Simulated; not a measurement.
# K3ScBr6: energy landscapes, part 3 of 4

This session takes K3ScBr6 and sets out to relax the cell, compute the harmonic modes and push the atoms along a low mode and relax.

DFT PBEsol, scalar-relativistic, plane waves, PAW. The steps go on from the part before.

## 4. Zero of the scan

input.yaml

```yaml
crystal:
  lattice:
    - [0.0, 5.647161457, 5.647161457]
    - [5.647161457, 0.0, 5.647161457]
    - [5.647161457, 5.647161457, 0.0]
  atoms:
    - { symbol: K, position: [0.75, 0.75, 0.75] }
    - { symbol: K, position: [0.25, 0.25, 0.25] }
    - { symbol: K, position: [0.5, 0.5, 0.5] }
    - { symbol: Sc, position: [0.0, 0.0, 0.0] }
    - { symbol: Br, position: [0.7687157554, 0.2312842446, 0.2312842446] }
    - { symbol: Br, position: [0.2312842446, 0.2312842446, 0.7687157554] }
    - { symbol: Br, position: [0.2312842446, 0.7687157554, 0.7687157554] }
    - { symbol: Br, position: [0.2312842446, 0.7687157554, 0.2312842446] }
    - { symbol: Br, position: [0.7687157554, 0.2312842446, 0.7687157554] }
    - { symbol: Br, position: [0.7687157554, 0.7687157554, 0.2312842446] }
basis:
  ecutwfc: 420
kpoints:
  mp_grid: { grid: [4, 4, 4] }
hamiltonian:
  xc: pbesol
scf:
  occupations: { method: gaussian, width: 0.05 }
output:
  forces: true
  stress: true
  eigenvalues: true
```

On the command line:

```sh
$ dft run input.yaml --threads 2 --pin off --max-ram 5120MiB --backend cpu --events-out ev --progress --plain --runs-dir out
```

What it wrote:

```text
Warning: RAYON_NUM_THREADS=2 ignored (pool sized by the plan → 2); use --threads N
Engine: dft, aarch64-unknown-linux-gnu
Pseudopotentials: kind: paw
Pseudopotential: K, paw, valence charge 9, recommended cutoff 420 eV (normal), K.paw
Pseudopotential: Sc, paw, valence charge 11, recommended cutoff 420 eV (normal), Sc.paw
Pseudopotential: Br, paw, valence charge 7, recommended cutoff 420 eV (normal), Br.paw
Functional definition: PBEsol
  exchange = pbesol_x
  correlation = pbesol_c
Crystal: 10 atoms, lattice volume = 360.181 Å³
Basis set: ecut = 420 eV, 7119 PW (Γ), exchange–correlation on 108×108×108 points (8 copies of the dense FFT grid, shifted against one another)
Bands: 50, of which v1, the nominal top of the filled ones, is band 40 counted from 1 (39 counted from 0)
Symmetry: 48 space group operations
Space group: Fm-3m (ITA 225), of the structure as read, at distance tolerance 7.1e-5 Å
k-points: 8 of 64
Non-local potential: K, projectors of the file, l = 0: 3, l = 1: 2, l = 2: 2
Non-local potential: Sc, projectors of the file, l = 0: 3, l = 1: 2, l = 2: 3, l = 3: 1
Non-local potential: Br, projectors of the file, l = 0: 2, l = 1: 2, l = 2: 2
PAW form: soft (Blöchl's): semilocal exchange-correlation on the pseudo side does not see the compensation charge
PAW frozen core: K, regenerated for the run's functional, and the local potential with it (the file was generated under x = pbe(κ = 0.804, μ = 0.2195149727645171), c = pbe(β = 0.06672455060314922))
PAW frozen core: Sc, regenerated for the run's functional, and the local potential with it (the file was generated under x = pbe(κ = 0.804, μ = 0.2195149727645171), c = pbe(β = 0.06672455060314922))
PAW frozen core: Br, regenerated for the run's functional, and the local potential with it (the file was generated under x = pbe(κ = 0.804, μ = 0.2195149727645171), c = pbe(β = 0.06672455060314922))
PAW one-centre angular grid: K, 110 points (default); XC on 64 Gauss nodes
PAW one-centre angular grid: Sc, 590 points (default); XC on 64 Gauss nodes
PAW one-centre angular grid: Br, 110 points (default); XC on 64 Gauss nodes
Initial density: superposition of atomic densities (neutral atoms: chi_scale 0, normalization atom), corrected by the library's trained network
Initial wavefunctions: pseudopotential atomic-orbital guess
Functional: x = pbesol(κ = 0.804, μ = 0.12345679012345678), c = pbesol(β = 0.046)
SCF iter   1: F=—  HF=-23095.180632 eV  |F-HF|=—  |Δ(HF+E_count)|=         —  Δρ=1.84e-3  dr2=1.28e-2  ethr=1.77e-3  ⟨swp⟩=11.9  Hψ=2126  notcnv=0  defer=3
preconditioner: auto → Resta (q_TF=auto, 2.123 Å⁻¹)  ε∞=2.9  [insulator: Δε(μ)=3.235 eV  Ē_g=11.417 eV  σ=0.050 eV  W_gap=1.00  n_scr=58 (ndim 8)  ℏωp=15.9 eV  f_vac=0.084  D(μ)=0.00/eV (n_scr^D=0)  ε∞_Penn≈2.9]
SCF iter   2: F=—  HF=-23095.179092 eV  |F-HF|=—  |Δ(HF+E_count)|=   1.54e-3  Δρ=9.39e-4  dr2=2.99e-3  ethr=1.60e-5  ⟨swp⟩=2.0  Hψ=638  notcnv=0  defer=10
SCF iter   3: F=—  HF=-23095.179070 eV  |F-HF|=—  |Δ(HF+E_count)|=   2.15e-5  Δρ=1.76e-4  dr2=9.97e-5  ethr=3.74e-6  ⟨swp⟩=2.0  Hψ=674  notcnv=0  defer=1
automatic band count: iteration 3 solves 48 bands in place of 50: the levels show a gap, and the empty bands left out lie too high to hold charge; the band table lists the bands solved (type scf.n_extra_bands for more)
SCF iter   4: F=—  HF=-23095.179024 eV  |F-HF|=—  |Δ(HF+E_count)|=   4.59e-5  Δρ=6.23e-5  dr2=2.94e-5  ethr=1.25e-7  ⟨swp⟩=2.0  Hψ=651  notcnv=0  defer=1
SCF iter   5: F=—  HF=-23095.179029 eV  |F-HF|=—  |Δ(HF+E_count)|=   5.08e-6  Δρ=2.57e-5  dr2=5.32e-6  ethr=3.67e-8  ⟨swp⟩=2.0  Hψ=650  notcnv=0  defer=1
SCF iter   6: F=—  HF=-23095.179030 eV  |F-HF|=—  |Δ(HF+E_count)|=   6.17e-7  Δρ=6.93e-6  dr2=2.28e-7  ethr=6.65e-9  ⟨swp⟩=2.0  Hψ=455  notcnv=0  defer=1
SCF iter   7: F=-23095.179030 eV  HF=-23095.179030 eV  |F-HF|=4.89e-9  |Δ(HF+E_count)|=   3.16e-7  Δρ=1.34e-6  dr2=1.30e-8  ethr=1.25e-10  ⟨swp⟩=10.9  Hψ=1637  notcnv=0
SCF 1 converged in 7 iterations: F = -23095.179030 eV  dr2 = 1.30e-8
SCF converged after 7 iterations
Free energy (F): -23095.179030 eV
Harris-Foulkes:  -23095.179030 eV  (|F-HF|=4.89e-9)
Internal energy: -23095.179030 eV  (E = F + TS)
E sigma→0 (E₀):  -23095.179030 eV
Fermi energy:    3.163218 eV
--- Per-component energies (eV) ---
  E_band       = -728.852666
  E_kinetic    = 1825.327971
  E_local      = -4789.561134  (includes V_loc(G=0)·N_el)
  E_nonlocal   = 544.794940
  E_hartree    = 1604.277751
  E_xc         = -2076.152761
  E_vxc        = -1246.406050  (∫ρ·V_xc dr)
  E_paw        = -16432.819631  (= ΣΔE_a)
  E_vpaw       = -271.564393  (= ΣTr[D̂ρ^β])
  E_aug_tail   = 0.000002  (compensation charges beyond the density's cutoff)
  E_ewald      = -3772.052472
  E_core_change = 1.006302  (= ΣΔE_core)
  E_smearing   = -0.000000  (= −TS)
  E_closure    = 0.000000  (closes the sum)
  Σ components = -23095.179030   (vs F -23095.179030, Δ=0.00e0)
--- Forces (eV/Å), atoms counted from 1 ---
  atom   1  K     -0.00000000     0.00000000     0.00000000
  atom   2  K     -0.00000000     0.00000000    -0.00000000
  atom   3  K      0.00000000    -0.00000000     0.00000000
  atom   4  Sc    -0.00000000     0.00000000     0.00000000
  atom   5  Br     0.00069909    -0.00000000     0.00000000
  atom   6  Br     0.00000000     0.00000000     0.00069909
  atom   7  Br    -0.00069909     0.00000000     0.00000000
  atom   8  Br     0.00000000     0.00069909     0.00000000
  atom   9  Br    -0.00000000    -0.00069909     0.00000000
  atom  10  Br     0.00000000    -0.00000000    -0.00069909
  max |Σ_I F_I| component: 6.29e-18 eV/Å
--- Stress (GPa, compression-positive) ---
       -0.002447      -0.000000      -0.000000
       -0.000000      -0.002447      -0.000000
       -0.000000       0.000000      -0.002447
  P = ⅓ Tr σ = -0.0024 GPa (-0.024 kbar)
--- Band table (eV; the first three rows and the last of 8) ---
  k-point 0: bands = ["-46.8691", "-27.4719", "-27.4716", "-26.2746", "-25.5816", "-25.5816", "-25.5816", "-11.7867", "-11.4928", "-11.4928", "-11.4928", "-11.3355", "-11.3355", "-10.9914", "-10.9914", "-10.9914", "-10.9876", "-10.9876", "-10.9876", "-9.8079", "-9.8079", "-9.8079", "-1.5965", "-0.5280", "-0.5280", "-0.5280", "-0.4604", "-0.4604", "-0.4604", "-0.1758", "-0.1758", "0.8685", "0.8685", "0.8685", "1.2030", "1.2030", "1.2030", "1.5281", "1.5281", "1.5281", "4.8080", "4.8080", "4.8080", "5.3618", "6.4170", "6.4170", "6.6532", "7.6600"]
  k-point 1: bands = ["-46.8691", "-27.4718", "-27.4717", "-26.2746", "-25.5816", "-25.5816", "-25.5816", "-11.8032", "-11.4814", "-11.4814", "-11.4791", "-11.3548", "-11.3548", "-10.9883", "-10.9883", "-10.9843", "-10.9843", "-10.9823", "-10.9809", "-9.8251", "-9.8054", "-9.8054", "-1.4255", "-0.5623", "-0.4741", "-0.4328", "-0.4328", "-0.3947", "-0.3947", "-0.1539", "-0.1539", "0.7099", "0.7099", "0.8243", "0.9331", "1.1307", "1.1307", "1.3907", "1.3907", "1.4455", "4.8515", "4.9085", "4.9085", "5.8723", "6.4464", "6.4464", "6.9580", "7.8570"]
  k-point 2: bands = ["-46.8691", "-27.4717", "-27.4717", "-26.2746", "-25.5816", "-25.5816", "-25.5816", "-11.8183", "-11.4668", "-11.4655", "-11.4655", "-11.3783", "-11.3783", "-10.9848", "-10.9848", "-10.9818", "-10.9818", "-10.9768", "-10.9705", "-9.8426", "-9.8029", "-9.8029", "-1.1864", "-0.7133", "-0.3589", "-0.3286", "-0.3286", "-0.3061", "-0.3061", "-0.1096", "-0.1096", "0.3963", "0.4906", "0.4906", "1.0286", "1.0935", "1.0935", "1.2355", "1.2355", "1.3322", "4.8805", "4.9983", "4.9983", "6.4877", "6.4877", "6.8168", "6.9207", "7.8831"]
  k-point 7: bands = ["-46.8691", "-27.4717", "-27.4717", "-26.2746", "-25.5816", "-25.5816", "-25.5816", "-11.7679", "-11.5068", "-11.5068", "-11.4547", "-11.4113", "-11.3535", "-10.9865", "-10.9864", "-10.9799", "-10.9799", "-10.9717", "-10.9619", "-9.8158", "-9.8064", "-9.8064", "-1.1957", "-0.6445", "-0.4100", "-0.4100", "-0.2722", "-0.2270", "-0.2270", "-0.1819", "-0.0812", "0.5901", "0.5901", "0.7104", "0.8617", "0.8617", "0.8832", "0.9362", "1.2901", "1.2901", "4.9741", "4.9741", "5.1409", "6.0584", "6.4559", "7.5052", "7.5052", "7.7712"]
```

Wall time 4.8 s (2 threads of Arm Neoverse V2, shared host); peak memory 0.65 GiB.

Reference values: F = -23095.1790 eV; pressure 0.00 GPa; largest force 0.001 eV/Å; gap on the mesh 3.27 eV.

## 5. Changing settings: ecutwfc 250 eV, dr2_threshold 1.0e-11, spin_polarized true

input.yaml, as its differences from that of step 4:

```diff
@@ -17,3 +17,3 @@
 basis:
-  ecutwfc: 420
+  ecutwfc: "250 eV"
 kpoints:
@@ -24,5 +24,8 @@
   occupations: { method: gaussian, width: 0.05 }
+  convergence: { dr2_threshold: 1.0e-11 }
 output:
   forces: true
+  eigenvalues: true
   stress: true
-  eigenvalues: true
+magnetization:
+  spin_polarized: true
```

On the command line:

```sh
$ dft run input.yaml --threads 2 --pin off --max-ram 5120MiB --backend cpu --events-out ev --progress --plain --runs-dir out
```

What it wrote, cut to the lines that bear on the results:

```text
Warning: basis.ecutwfc = 250 eV is below the records' recommended 420 eV, and the density's cutoff is lower with it unless basis.ecutrho_ratio is high enough to keep the records' density cutoff: compare with a run at a higher cutoff
Warning: RAYON_NUM_THREADS=2 ignored (pool sized by the plan → 2); use --threads N
band count auto-derived: 51 (N_el = 80.0; filled up to band 40; 50 by the electrons, moments and atoms)
[...]
Pseudopotentials: kind: paw
Pseudopotential: K, paw, valence charge 9, recommended cutoff 420 eV (normal), K.paw
[...]
  atom   2  K     -0.00000000     0.00000000     0.00000000
  atom   3  K      0.00000000    -0.00000000    -0.00000000
  atom   4  Sc    -0.00000000     0.00000000     0.00000000
  atom   5  Br     0.01589824    -0.00000000    -0.00000000
  atom   6  Br     0.00000000     0.00000000     0.01589824
  atom   7  Br    -0.01589824     0.00000000     0.00000000
  atom   8  Br     0.00000000     0.01589824    -0.00000000
[...]
--- Stress (GPa, compression-positive) ---
        0.024897       0.000000       0.000000
        0.000000       0.024897       0.000000
        0.000000       0.000000       0.024897
  P = ⅓ Tr σ = 0.0249 GPa (0.249 kbar)
--- Band table (eV; the first three rows and the last of 16) ---
[...]
```

Wall time 4.4 s (2 threads of Arm Neoverse V2, shared host); peak memory 0.52 GiB.

```
    run     ending    energy change  pressure (GPa)  gap (eV)  force (eV/Å)  cycles   time
 step 4  converged                0             0.0      3.27          0.00       7  4.8 s
variant  converged  +183.8 meV/atom             0.0      3.27          0.02      15  4.4 s
```

Changing the cutoff, convergence setting and spin polarisation moves the energy by +183.8 meV/atom. The log warns that the cutoff is under what these potentials recommend, so the shift holds truncation error.

## 6. Harmonic modes of this cell

input.yaml, as its differences from that of step 4:

```diff
@@ -25,4 +25,8 @@
 output:
-  forces: true
-  stress: true
   eigenvalues: true
+phonons:
+  method: fd
+  supercell: [1, 1, 1]
+  amplitude: 0.02
+  eigenvectors: true
+  dielectric: false
```

On the command line:

```sh
$ dft run input.yaml --threads 2 --pin off --max-ram 5120MiB --backend cpu --events-out ev --progress --plain --runs-dir out
```

What it wrote, cut to the lines that bear on the results:

```text
Warning: RAYON_NUM_THREADS=2 ignored (pool sized by the plan → 2); use --threads N
[...]
Pseudopotentials: kind: paw
Pseudopotential: K, paw, valence charge 9, recommended cutoff 420 eV (normal), K.paw
Pseudopotential: Sc, paw, valence charge 11, recommended cutoff 420 eV (normal), Sc.paw
Pseudopotential: Br, paw, valence charge 7, recommended cutoff 420 eV (normal), Br.paw
Functional definition: PBEsol
[...]
Crystal: 10 atoms, lattice volume = 360.181 Å³
[...]
  ASR residual per site (eV/Å²): 1.51e-4 1.51e-4 1.51e-3 6.69e-3 3.20e-3 3.20e-3 3.20e-3 3.20e-3 3.20e-3 3.20e-3
  Γ frequencies (cm⁻¹): -45.72 -45.72 -45.72 -40.94 -40.94 -40.94 -39.52 -39.52 -39.52 0.00 0.00 0.00 29.46 29.46 29.46 78.58 78.58 78.58 78.60 78.60 78.60 145.57 145.57 170.28 170.28 170.28 186.31 249.93 249.93 249.93
  density of states and harmonic sums: on the 10×10×10 q-mesh, interpolated from the force constants of a 1×1×1 supercell (no non-analytic term)
  largest difference from the sums on the solved wave vectors: F 8.12e-1 eV, S 1.04e-3 and C_V 2.32e-4 eV/K
[...]
```

Run time: 64 s. Hardware: 2 threads of Arm Neoverse V2, shared host; peak memory 0.77 GiB.

Wavenumbers in cm⁻¹, from the file of eigenvectors (i: imaginary; no LO–TO term): 1: 46i, 2: 46i, 3: 46i, 4: 41i, 5: 41i, 6: 41i, 7: 40i, 8: 40i, 9: 40i, 10: 0, 11: 0, 12: 0, 13: 29, 14: 29, 15: 29, 16: 79, 17: 79, 18: 79, 19: 79, 20: 79, 21: 79, 22: 146, 23: 146, 24: 170, 25: 170, 26: 170, 27: 186, 28: 250, 29: 250, 30: 250. Three modes near zero are the rigid translations.

## 7. The disturbance

The atoms are moved along a mode of 46i cm⁻¹:

```
atom  ux (Å)  uy (Å)  uz (Å)
  K1   0.087   0.087   0.087
  K2   0.087   0.087   0.087
  K3   0.000   0.000   0.000
 Sc4  -0.006  -0.006  -0.006
 Br5  -0.006  -0.017  -0.017
 Br6  -0.017  -0.017  -0.006
 Br7  -0.006  -0.017  -0.017
 Br8  -0.017  -0.006  -0.017
 Br9  -0.017  -0.006  -0.017
Br10  -0.017  -0.017  -0.006
```

[end of part 3 of 4]
